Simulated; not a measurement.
# CoHO (triplet): PBE, BLYP, r2SCAN, B97M-V, PBE0 over vertical spin and charge gaps, def2-QZVPP

Aim: run CoHO (triplet) with these functionals over vertical spin and charge gaps, and hold them against the top wave-function level at the same points.

Computed with an electronic-structure code, Gaussian basis. Level: def2-QZVPP, all electrons in the functionals.

Plan: PBE, BLYP, r2SCAN, B97M-V, PBE0, at charge 0, triplet; charge 0, singlet; charge 0, quintet; charge 1, doublet; charge 1, quartet.

2 further runs of the same task are left out: 2 set aside as unsound or not needed. Runs told in other sessions of the task aren't counted.

### 1 The geometry

The geometry is a PBE0/def2-TZVP stationary point (not a proven minimum).

3 atoms, charge 0, spin multiplicity 3.

Atoms are counted from 1 here; the program's logs count them from 0.

Bond lengths: Co1–O2 1.569 Å, Co1–H3 1.489 Å. Angles: O2–Co1–H3 104.4°.

No dispersion term is added; B97M-V holds VV10 nonlocal correlation.

The geometry shown and the zero of energy belong to the point charge 0, triplet. The yardstick, UCCSD(T), and other wave-function levels (R restricted, U unrestricted, valence and pair active spaces) come from earlier runs.

### 2 PBE, charge 0, triplet

in.yaml reads:

```yaml
crystal:
  periodic: [false, false, false]
  atoms:
    - {symbol: Co, position_ang: [0.000000, -0.043234, 0.323378]}
    - {symbol: O, position_ang: [0.000000, 0.073109, -1.241595]}
    - {symbol: H, position_ang: [0.000000, 1.367368, 0.800755]}
basis:
  gaussian: {orbitals: "def2-QZVPP.json"}
magnetization: {spin_polarized: true, initial_magnetization: 2}
hamiltonian: {xc: {name: PBE}}
output: {orbitals: {seedname: orbitals}}
```

Command:

```bash
> dft run in.yaml --threads 2 --pin off --events-out ev --progress --plain --max-ram 24576MiB --backend cuda --devices 0, --max-vram 18GiB
```

Log:

```text
Functional definition: PBE
  name "PBE"
  cite "Perdew, Burke & Ernzerhof, Phys. Rev. Lett. 77, 3865 (1996) doi:10.1103/PhysRevLett.77.3865"
  parent pbe
  parameter kappa = 0.804
  parameter beta = 0.06672455060314922
  exchange = pbe_x(kappa = kappa, mu = beta*pi^2/3)
  correlation = pbe_c(beta = beta)
780 factors; their error is unknown
mean field evaluation 1: about -39675.0312 eV, gradient 4.8e1 eV
mean field evaluation 2: about -39533.4728 eV, gradient 1.5e2 eV
mean field evaluation 4: about -39680.8295 eV, gradient 1.8e1 eV
mean field evaluation 8: about -39682.5563 eV, gradient 3.3e0 eV
mean field evaluation 16: about -39682.5829 eV, gradient 1.6e-2 eV
mean field evaluation 32: about -39682.5829 eV, gradient 2.0e-5 eV
mean field evaluation 64: about -39682.5829 eV, gradient 2.1e-6 eV
mean field evaluation 96: about -39682.0539 eV, gradient 9.3e-1 eV
mean field evaluation 128: about -39682.2725 eV, gradient 2.6e0 eV
mean field evaluation 160: about -39682.5549 eV, gradient 2.1e0 eV
mean field evaluation 192: about -39680.9586 eV, gradient 7.1e0 eV
mean field -39682.58289497 eV, -1458.3080235693 hartree, gradient 7.0e-6 eV, S^2 2.017841; 9 other end points of the search recorded, 0 dependent functions left out
reference -39682.58294239 eV, -1458.3080253122 hartree; 19, 17 occupied and 168, 170 virtual orbitals, 780 factors
Total energy: -39682.58294239 eV, -1458.3080253122 hartree
```

Run time: 41 s. Hardware: 1 × H100 (card shared with other runs) with 2 threads of AMD EPYC 7R13, shared host; peak host memory 0.83 GiB.

From the report: ⟨S²⟩ of the determinant 2.018 (pure triplet: 2.00).

### 3 PBE, charge 0, singlet

Changes to in.yaml since step 2:

```diff
@@ -8,3 +8,3 @@
   gaussian: {orbitals: "def2-QZVPP.json"}
-magnetization: {spin_polarized: true, initial_magnetization: 2}
+magnetization: {spin_polarized: true, initial_magnetization: 0}
 hamiltonian: {xc: {name: PBE}}
```

The command is unchanged.

Log (excerpt; [...] marks lines left out):

```text
Functional definition: PBE
  name "PBE"
  cite "Perdew, Burke & Ernzerhof, Phys. Rev. Lett. 77, 3865 (1996) doi:10.1103/PhysRevLett.77.3865"
  parent pbe
[...]
780 factors; their error is unknown
[...]
mean field -39682.29917041 eV, -1458.2975968841 hartree, gradient 6.5e-6 eV, S^2 0.975687; 21 other end points of the search recorded, 0 dependent functions left out
reference -39682.29921677 eV, -1458.2975985878 hartree; 18, 18 occupied and 169, 169 virtual orbitals, 780 factors
Total energy: -39682.29921677 eV, -1458.2975985878 hartree
```

It took 15 s on 1 × H100 (card shared with other runs) with 2 threads of AMD EPYC 7R13, shared host; peak host memory 0.83 GiB.

From the report: ⟨S²⟩ of the determinant 0.976 (pure singlet: 0.00). The determinant of PBE (⟨S²⟩ 0.98) is far from a pure spin state, so its energy mixes those of several spin states; that is harmless only where they are near-degenerate.

From charge 0, triplet: +0.284 eV.

### 4 PBE, charge 0, quintet

Changes to in.yaml since step 3:

```diff
@@ -8,3 +8,3 @@
   gaussian: {orbitals: "def2-QZVPP.json"}
-magnetization: {spin_polarized: true, initial_magnetization: 0}
+magnetization: {spin_polarized: true, initial_magnetization: 4}
 hamiltonian: {xc: {name: PBE}}
```

Launched as before.

Log:

```text
Functional definition: PBE
  name "PBE"
  cite "Perdew, Burke & Ernzerhof, Phys. Rev. Lett. 77, 3865 (1996) doi:10.1103/PhysRevLett.77.3865"
  parent pbe
  parameter kappa = 0.804
  parameter beta = 0.06672455060314922
  exchange = pbe_x(kappa = kappa, mu = beta*pi^2/3)
  correlation = pbe_c(beta = beta)
780 factors; their error is unknown
mean field evaluation 1: about -39674.9651 eV, gradient 4.5e1 eV
mean field evaluation 2: about -39529.9680 eV, gradient 1.5e2 eV
mean field evaluation 4: about -39680.6513 eV, gradient 1.9e1 eV
mean field evaluation 8: about -39682.1046 eV, gradient 6.3e-1 eV
mean field evaluation 16: about -39682.0995 eV, gradient 2.1e-4 eV
mean field evaluation 32: about -39681.7783 eV, gradient 3.6e-2 eV
mean field -39682.09946393 eV, -1458.2902578064 hartree, gradient 1.3e-5 eV, S^2 6.011836; 5 other end points of the search recorded, 0 dependent functions left out
reference -39682.09951375 eV, -1458.2902596372 hartree; 20, 16 occupied and 167, 171 virtual orbitals, 780 factors
Total energy: -39682.09951375 eV, -1458.2902596372 hartree
```

Run time: 12 s. Hardware: 1 × H100 (card shared with other runs) with 2 threads of AMD EPYC 7R13, shared host; peak host memory 0.78 GiB.

From the report: ⟨S²⟩ of the determinant 6.012 (pure quintet: 6.00).

From charge 0, triplet: +0.483 eV.

### 5 PBE, charge 1, doublet

Changes to in.yaml since step 4:

```diff
@@ -8,3 +8,4 @@
   gaussian: {orbitals: "def2-QZVPP.json"}
-magnetization: {spin_polarized: true, initial_magnetization: 4}
+total_charge: 1
+magnetization: {spin_polarized: true, initial_magnetization: 1}
 hamiltonian: {xc: {name: PBE}}
```

The command is unchanged.

Log (excerpt; [...] marks lines left out):

```text
Functional definition: PBE
  name "PBE"
  cite "Perdew, Burke & Ernzerhof, Phys. Rev. Lett. 77, 3865 (1996) doi:10.1103/PhysRevLett.77.3865"
  parent pbe
[...]
780 factors; their error is unknown
[...]
mean field -39672.82686866 eV, -1457.9494962153 hartree, gradient 9.5e-6 eV, S^2 1.685973; 17 other end points of the search recorded, 0 dependent functions left out
reference -39672.82690249 eV, -1457.9494974584 hartree; 18, 17 occupied and 169, 170 virtual orbitals, 780 factors
Total energy: -39672.82690249 eV, -1457.9494974584 hartree
```

It took 13 s on 1 × H100 (card shared with other runs) with 2 threads of AMD EPYC 7R13, shared host; peak host memory 0.83 GiB.

From the report: ⟨S²⟩ of the determinant 1.686 (pure doublet: 0.75). The determinant of PBE (⟨S²⟩ 1.69) is far from a pure spin state, so its energy mixes those of several spin states; that is harmless only where they are near-degenerate.

From charge 0, triplet: +9.756 eV.

### 6 PBE, charge 1, quartet

Changes to in.yaml since step 5:

```diff
@@ -9,3 +9,3 @@
 total_charge: 1
-magnetization: {spin_polarized: true, initial_magnetization: 1}
+magnetization: {spin_polarized: true, initial_magnetization: 3}
 hamiltonian: {xc: {name: PBE}}
```

The command is unchanged.

Log:

```text
Functional definition: PBE
  name "PBE"
  cite "Perdew, Burke & Ernzerhof, Phys. Rev. Lett. 77, 3865 (1996) doi:10.1103/PhysRevLett.77.3865"
  parent pbe
  parameter kappa = 0.804
  parameter beta = 0.06672455060314922
  exchange = pbe_x(kappa = kappa, mu = beta*pi^2/3)
  correlation = pbe_c(beta = beta)
780 factors; their error is unknown
mean field evaluation 1: about -39626.8506 eV, gradient 1.5e2 eV
mean field evaluation 2: about -39116.5958 eV, gradient 3.5e2 eV
mean field evaluation 4: about -39644.7663 eV, gradient 1.1e2 eV
mean field evaluation 8: about -39672.7972 eV, gradient 1.5e1 eV
mean field evaluation 16: about -39673.3513 eV, gradient 1.6e-2 eV
mean field evaluation 32: about -39672.8600 eV, gradient 3.5e-4 eV
mean field -39673.35126234 eV, -1457.9687673277 hartree, gradient 2.5e-5 eV, S^2 3.778112; 4 other end points of the search recorded, 0 dependent functions left out
reference -39673.35129686 eV, -1457.9687685963 hartree; 19, 16 occupied and 168, 171 virtual orbitals, 780 factors
Total energy: -39673.35129686 eV, -1457.9687685963 hartree
```

Wall time 4.5 s (1 × H100 (card shared with other runs) with 2 threads of AMD EPYC 7R13, shared host); peak host memory 0.78 GiB.

From the report: ⟨S²⟩ of the determinant 3.778 (pure quartet: 3.75).

From charge 0, triplet: +9.232 eV.

### 7 BLYP, charge 0, triplet

Changes to in.yaml since step 6:

```diff
@@ -8,5 +8,3 @@
   gaussian: {orbitals: "def2-QZVPP.json"}
-total_charge: 1
-magnetization: {spin_polarized: true, initial_magnetization: 3}
-hamiltonian: {xc: {name: PBE}}
-output: {orbitals: {seedname: orbitals}}
+magnetization: {spin_polarized: true, initial_magnetization: 2}
+hamiltonian: {xc: {name: BLYP}}
```

The command is unchanged.

Log (excerpt; [...] marks lines left out):

```text
Functional definition: BLYP
  name "BLYP"
  cite "Becke, Phys. Rev. A 38, 3098 (1988) doi:10.1103/PhysRevA.38.3098"
  cite "Lee, Yang & Parr, Phys. Rev. B 37, 785 (1988) doi:10.1103/PhysRevB.37.785"
[...]
780 factors; their error is unknown
[...]
mean field -39693.18473217 eV, -1458.6976339003 hartree, gradient 1.7e-6 eV, S^2 2.015145; 6 other end points of the search recorded, 0 dependent functions left out
reference -39693.18501852 eV, -1458.6976444233 hartree; 19, 17 occupied and 168, 170 virtual orbitals, 780 factors
Total energy: -39693.18501852 eV, -1458.6976444233 hartree
```

It took 29 s on 1 × H100 (card shared with other runs) with 2 threads of AMD EPYC 7R13, shared host; peak host memory 0.8 GiB.

From the report: ⟨S²⟩ of the determinant 2.015 (pure triplet: 2.00).

### 8 BLYP, charge 0, singlet

Changes to in.yaml since step 7:

```diff
@@ -8,3 +8,3 @@
   gaussian: {orbitals: "def2-QZVPP.json"}
-magnetization: {spin_polarized: true, initial_magnetization: 2}
+magnetization: {spin_polarized: true, initial_magnetization: 0}
 hamiltonian: {xc: {name: BLYP}}
```

Launched as before.

Log (excerpt; [...] marks lines left out):

```text
Functional definition: BLYP
  name "BLYP"
  cite "Becke, Phys. Rev. A 38, 3098 (1988) doi:10.1103/PhysRevA.38.3098"
  cite "Lee, Yang & Parr, Phys. Rev. B 37, 785 (1988) doi:10.1103/PhysRevB.37.785"
[...]
780 factors; their error is unknown
[...]
mean field -39692.92728778 eV, -1458.6881729934 hartree, gradient 6.9e-6 eV, S^2 0.956216; 21 other end points of the search recorded, 0 dependent functions left out
reference -39692.92757226 eV, -1458.6881834478 hartree; 18, 18 occupied and 169, 169 virtual orbitals, 780 factors
Total energy: -39692.92757226 eV, -1458.6881834478 hartree
```

It took 15 s on 1 × H100 (card shared with other runs) with 2 threads of AMD EPYC 7R13, shared host; peak host memory 0.84 GiB.

From the report: ⟨S²⟩ of the determinant 0.956 (pure singlet: 0.00). The determinant of BLYP (⟨S²⟩ 0.96) is far from a pure spin state, so its energy mixes those of several spin states; that is harmless only where they are near-degenerate.

From charge 0, triplet: +0.257 eV.

### 9 BLYP, charge 0, quintet

Changes to in.yaml since step 8:

```diff
@@ -8,3 +8,3 @@
   gaussian: {orbitals: "def2-QZVPP.json"}
-magnetization: {spin_polarized: true, initial_magnetization: 0}
+magnetization: {spin_polarized: true, initial_magnetization: 4}
 hamiltonian: {xc: {name: BLYP}}
```

Same command.

Log:

```text
Functional definition: BLYP
  name "BLYP"
  cite "Becke, Phys. Rev. A 38, 3098 (1988) doi:10.1103/PhysRevA.38.3098"
  cite "Lee, Yang & Parr, Phys. Rev. B 37, 785 (1988) doi:10.1103/PhysRevB.37.785"
  parameter beta = 0.0042
  parameter a = 0.04918
  parameter b = 0.132
  parameter c = 0.2533
  parameter d = 0.349
  exchange = b88_x(beta = beta)
  correlation = lyp_c(a = a, b = b, c = c, d = d)
780 factors; their error is unknown
mean field evaluation 1: about -39684.5989 eV, gradient 4.8e1 eV
mean field evaluation 2: about -39520.0715 eV, gradient 1.6e2 eV
mean field evaluation 4: about -39690.5873 eV, gradient 2.4e1 eV
mean field evaluation 8: about -39692.6400 eV, gradient 8.8e-1 eV
mean field evaluation 16: about -39692.6358 eV, gradient 1.6e-3 eV
mean field evaluation 32: about -39692.2836 eV, gradient 2.0e0 eV
mean field -39692.63578699 eV, -1458.6774605370 hartree, gradient 1.2e-5 eV, S^2 6.010821; 5 other end points of the search recorded, 0 dependent functions left out
reference -39692.63607332 eV, -1458.6774710596 hartree; 20, 16 occupied and 167, 171 virtual orbitals, 780 factors
Total energy: -39692.63607332 eV, -1458.6774710596 hartree
```

Run time: 10 s. Hardware: 1 × H100 (card shared with other runs) with 2 threads of AMD EPYC 7R13, shared host; peak host memory 0.78 GiB.

From the report: ⟨S²⟩ of the determinant 6.011 (pure quintet: 6.00).

From charge 0, triplet: +0.549 eV.

### 10 BLYP, charge 1, doublet

Changes to in.yaml since step 9:

```diff
@@ -8,3 +8,4 @@
   gaussian: {orbitals: "def2-QZVPP.json"}
-magnetization: {spin_polarized: true, initial_magnetization: 4}
+total_charge: 1
+magnetization: {spin_polarized: true, initial_magnetization: 1}
 hamiltonian: {xc: {name: BLYP}}
```

Same command.

Log (excerpt; [...] marks lines left out):

```text
Functional definition: BLYP
  name "BLYP"
  cite "Becke, Phys. Rev. A 38, 3098 (1988) doi:10.1103/PhysRevA.38.3098"
  cite "Lee, Yang & Parr, Phys. Rev. B 37, 785 (1988) doi:10.1103/PhysRevB.37.785"
[...]
780 factors; their error is unknown
[...]
mean field -39683.44896044 eV, -1458.3398508884 hartree, gradient 6.9e-6 eV, S^2 1.687617; 17 other end points of the search recorded, 0 dependent functions left out
reference -39683.44921330 eV, -1458.3398601810 hartree; 18, 17 occupied and 169, 170 virtual orbitals, 780 factors
Total energy: -39683.44921330 eV, -1458.3398601810 hartree
```

It took 12 s on 1 × H100 (card shared with other runs) with 2 threads of AMD EPYC 7R13, shared host; peak host memory 0.83 GiB.

From the report: ⟨S²⟩ of the determinant 1.688 (pure doublet: 0.75). The determinant of BLYP (⟨S²⟩ 1.69) is far from a pure spin state, so its energy mixes those of several spin states; that is harmless only where they are near-degenerate.

From charge 0, triplet: +9.736 eV.

### 11 BLYP, charge 1, quartet

Changes to in.yaml since step 10:

```diff
@@ -9,3 +9,3 @@
 total_charge: 1
-magnetization: {spin_polarized: true, initial_magnetization: 1}
+magnetization: {spin_polarized: true, initial_magnetization: 3}
 hamiltonian: {xc: {name: BLYP}}
```

Same command.

Log:

```text
Functional definition: BLYP
  name "BLYP"
  cite "Becke, Phys. Rev. A 38, 3098 (1988) doi:10.1103/PhysRevA.38.3098"
  cite "Lee, Yang & Parr, Phys. Rev. B 37, 785 (1988) doi:10.1103/PhysRevB.37.785"
  parameter beta = 0.0042
  parameter a = 0.04918
  parameter b = 0.132
  parameter c = 0.2533
  parameter d = 0.349
  exchange = b88_x(beta = beta)
  correlation = lyp_c(a = a, b = b, c = c, d = d)
780 factors; their error is unknown
mean field evaluation 1: about -39638.3833 eV, gradient 1.5e2 eV
mean field evaluation 2: about -39131.6611 eV, gradient 3.5e2 eV
mean field evaluation 4: about -39652.2909 eV, gradient 1.1e2 eV
mean field evaluation 8: about -39683.6972 eV, gradient 1.0e1 eV
mean field evaluation 16: about -39683.9536 eV, gradient 7.9e-3 eV
mean field evaluation 32: about -39683.5294 eV, gradient 1.3e0 eV
mean field -39683.95362411 eV, -1458.3583969360 hartree, gradient 1.9e-5 eV, S^2 3.780054; 4 other end points of the search recorded, 0 dependent functions left out
reference -39683.95387795 eV, -1458.3584062644 hartree; 19, 16 occupied and 168, 171 virtual orbitals, 780 factors
Total energy: -39683.95387795 eV, -1458.3584062644 hartree
```

Wall time 4.1 s (1 × H100 (card shared with other runs) with 2 threads of AMD EPYC 7R13, shared host); peak host memory 0.78 GiB.

From the report: ⟨S²⟩ of the determinant 3.780 (pure quartet: 3.75).

From charge 0, triplet: +9.231 eV.

### 12 r2SCAN, charge 0, triplet

Changes to in.yaml since step 11:

```diff
@@ -8,4 +8,3 @@
   gaussian: {orbitals: "def2-QZVPP.json"}
-total_charge: 1
-magnetization: {spin_polarized: true, initial_magnetization: 3}
-hamiltonian: {xc: {name: BLYP}}
+magnetization: {spin_polarized: true, initial_magnetization: 2}
+hamiltonian: {xc: {name: r2SCAN}}
```

The command is unchanged.

Log (excerpt; [...] marks lines left out):

```text
Functional definition: r2SCAN
  name "r2SCAN"
  cite "Furness, Kaplan, Ning, Perdew & Sun, J. Phys. Chem. Lett. 11, 8208 (2020) doi:10.1021/acs.jpclett.0c02405"
  cite "Furness, Kaplan, Ning, Perdew & Sun, J. Phys. Chem. Lett. 11, 9248 (2020) doi:10.1021/acs.jpclett.0c03077"
  parent r2scan
[...]
780 factors; their error is unknown
[...]
mean field -39689.13521704 eV, -1458.5488169642 hartree, gradient 2.2e-6 eV, S^2 2.125772; 11 other end points of the search recorded, 0 dependent functions left out
reference -39689.13523607 eV, -1458.5488176635 hartree; 19, 17 occupied and 168, 170 virtual orbitals, 780 factors
Total energy: -39689.13523607 eV, -1458.5488176635 hartree
```

Run time: 20 s. Hardware: 1 × H100 (card shared with other runs) with 2 threads of AMD EPYC 7R13, shared host; peak host memory 0.84 GiB.

From the report: ⟨S²⟩ of the determinant 2.126 (pure triplet: 2.00).

### 13 r2SCAN, charge 0, singlet

Changes to in.yaml since step 12:

```diff
@@ -8,3 +8,3 @@
   gaussian: {orbitals: "def2-QZVPP.json"}
-magnetization: {spin_polarized: true, initial_magnetization: 2}
+magnetization: {spin_polarized: true, initial_magnetization: 0}
 hamiltonian: {xc: {name: r2SCAN}}
```

Same command.

Log (excerpt; [...] marks lines left out):

```text
Functional definition: r2SCAN
  name "r2SCAN"
  cite "Furness, Kaplan, Ning, Perdew & Sun, J. Phys. Chem. Lett. 11, 8208 (2020) doi:10.1021/acs.jpclett.0c02405"
  cite "Furness, Kaplan, Ning, Perdew & Sun, J. Phys. Chem. Lett. 11, 9248 (2020) doi:10.1021/acs.jpclett.0c03077"
  parent r2scan
[...]
780 factors; their error is unknown
[...]
mean field -39688.76728188 eV, -1458.5352955964 hartree, gradient 9.7e-6 eV, S^2 1.210275; 21 other end points of the search recorded, 0 dependent functions left out
reference -39688.76730144 eV, -1458.5352963152 hartree; 18, 18 occupied and 169, 169 virtual orbitals, 780 factors
Total energy: -39688.76730144 eV, -1458.5352963152 hartree
```

It took 22 s on 1 × H100 (card shared with other runs) with 2 threads of AMD EPYC 7R13, shared host; peak host memory 0.83 GiB.

From the report: ⟨S²⟩ of the determinant 1.210 (pure singlet: 0.00). The determinant of r2SCAN (⟨S²⟩ 1.21) is far from a pure spin state, so its energy mixes those of several spin states; that is harmless only where they are near-degenerate.

From charge 0, triplet: +0.368 eV.

### 14 r2SCAN, charge 0, quintet

Changes to in.yaml since step 13:

```diff
@@ -8,3 +8,3 @@
   gaussian: {orbitals: "def2-QZVPP.json"}
-magnetization: {spin_polarized: true, initial_magnetization: 0}
+magnetization: {spin_polarized: true, initial_magnetization: 4}
 hamiltonian: {xc: {name: r2SCAN}}
```

Same command.

Log (excerpt; [...] marks lines left out):

```text
Functional definition: r2SCAN
  name "r2SCAN"
  cite "Furness, Kaplan, Ning, Perdew & Sun, J. Phys. Chem. Lett. 11, 8208 (2020) doi:10.1021/acs.jpclett.0c02405"
  cite "Furness, Kaplan, Ning, Perdew & Sun, J. Phys. Chem. Lett. 11, 9248 (2020) doi:10.1021/acs.jpclett.0c03077"
  parent r2scan
[...]
780 factors; their error is unknown
[...]
mean field -39689.01049123 eV, -1458.5442333753 hartree, gradient 1.2e-5 eV, S^2 6.026372; 1 other end points of the search recorded, 0 dependent functions left out
reference -39689.01051125 eV, -1458.5442341110 hartree; 20, 16 occupied and 167, 171 virtual orbitals, 780 factors
Total energy: -39689.01051125 eV, -1458.5442341110 hartree
```

It took 9 s on 1 × H100 (card shared with other runs) with 2 threads of AMD EPYC 7R13, shared host; peak host memory 0.83 GiB.

From the report: ⟨S²⟩ of the determinant 6.026 (pure quintet: 6.00).

From charge 0, triplet: +0.125 eV.

### 15 r2SCAN, charge 1, doublet

Changes to in.yaml since step 14:

```diff
@@ -8,3 +8,4 @@
   gaussian: {orbitals: "def2-QZVPP.json"}
-magnetization: {spin_polarized: true, initial_magnetization: 4}
+total_charge: 1
+magnetization: {spin_polarized: true, initial_magnetization: 1}
 hamiltonian: {xc: {name: r2SCAN}}
```

The command is unchanged.

Log (excerpt; [...] marks lines left out):

```text
Functional definition: r2SCAN
  name "r2SCAN"
  cite "Furness, Kaplan, Ning, Perdew & Sun, J. Phys. Chem. Lett. 11, 8208 (2020) doi:10.1021/acs.jpclett.0c02405"
  cite "Furness, Kaplan, Ning, Perdew & Sun, J. Phys. Chem. Lett. 11, 9248 (2020) doi:10.1021/acs.jpclett.0c03077"
  parent r2scan
[...]
780 factors; their error is unknown
[...]
mean field -39679.47951789 eV, -1458.1939765653 hartree, gradient 3.2e-6 eV, S^2 1.771141; 15 other end points of the search recorded, 0 dependent functions left out
reference -39679.47952997 eV, -1458.1939770092 hartree; 18, 17 occupied and 169, 170 virtual orbitals, 780 factors
Total energy: -39679.47952997 eV, -1458.1939770092 hartree
```

It took 12 s on 1 × H100 (card shared with other runs) with 2 threads of AMD EPYC 7R13, shared host; peak host memory 0.83 GiB.

From the report: ⟨S²⟩ of the determinant 1.771 (pure doublet: 0.75). The determinant of r2SCAN (⟨S²⟩ 1.77) is far from a pure spin state, so its energy mixes those of several spin states; that is harmless only where they are near-degenerate.

From charge 0, triplet: +9.656 eV.

(Part 1 of 2 ends here.)
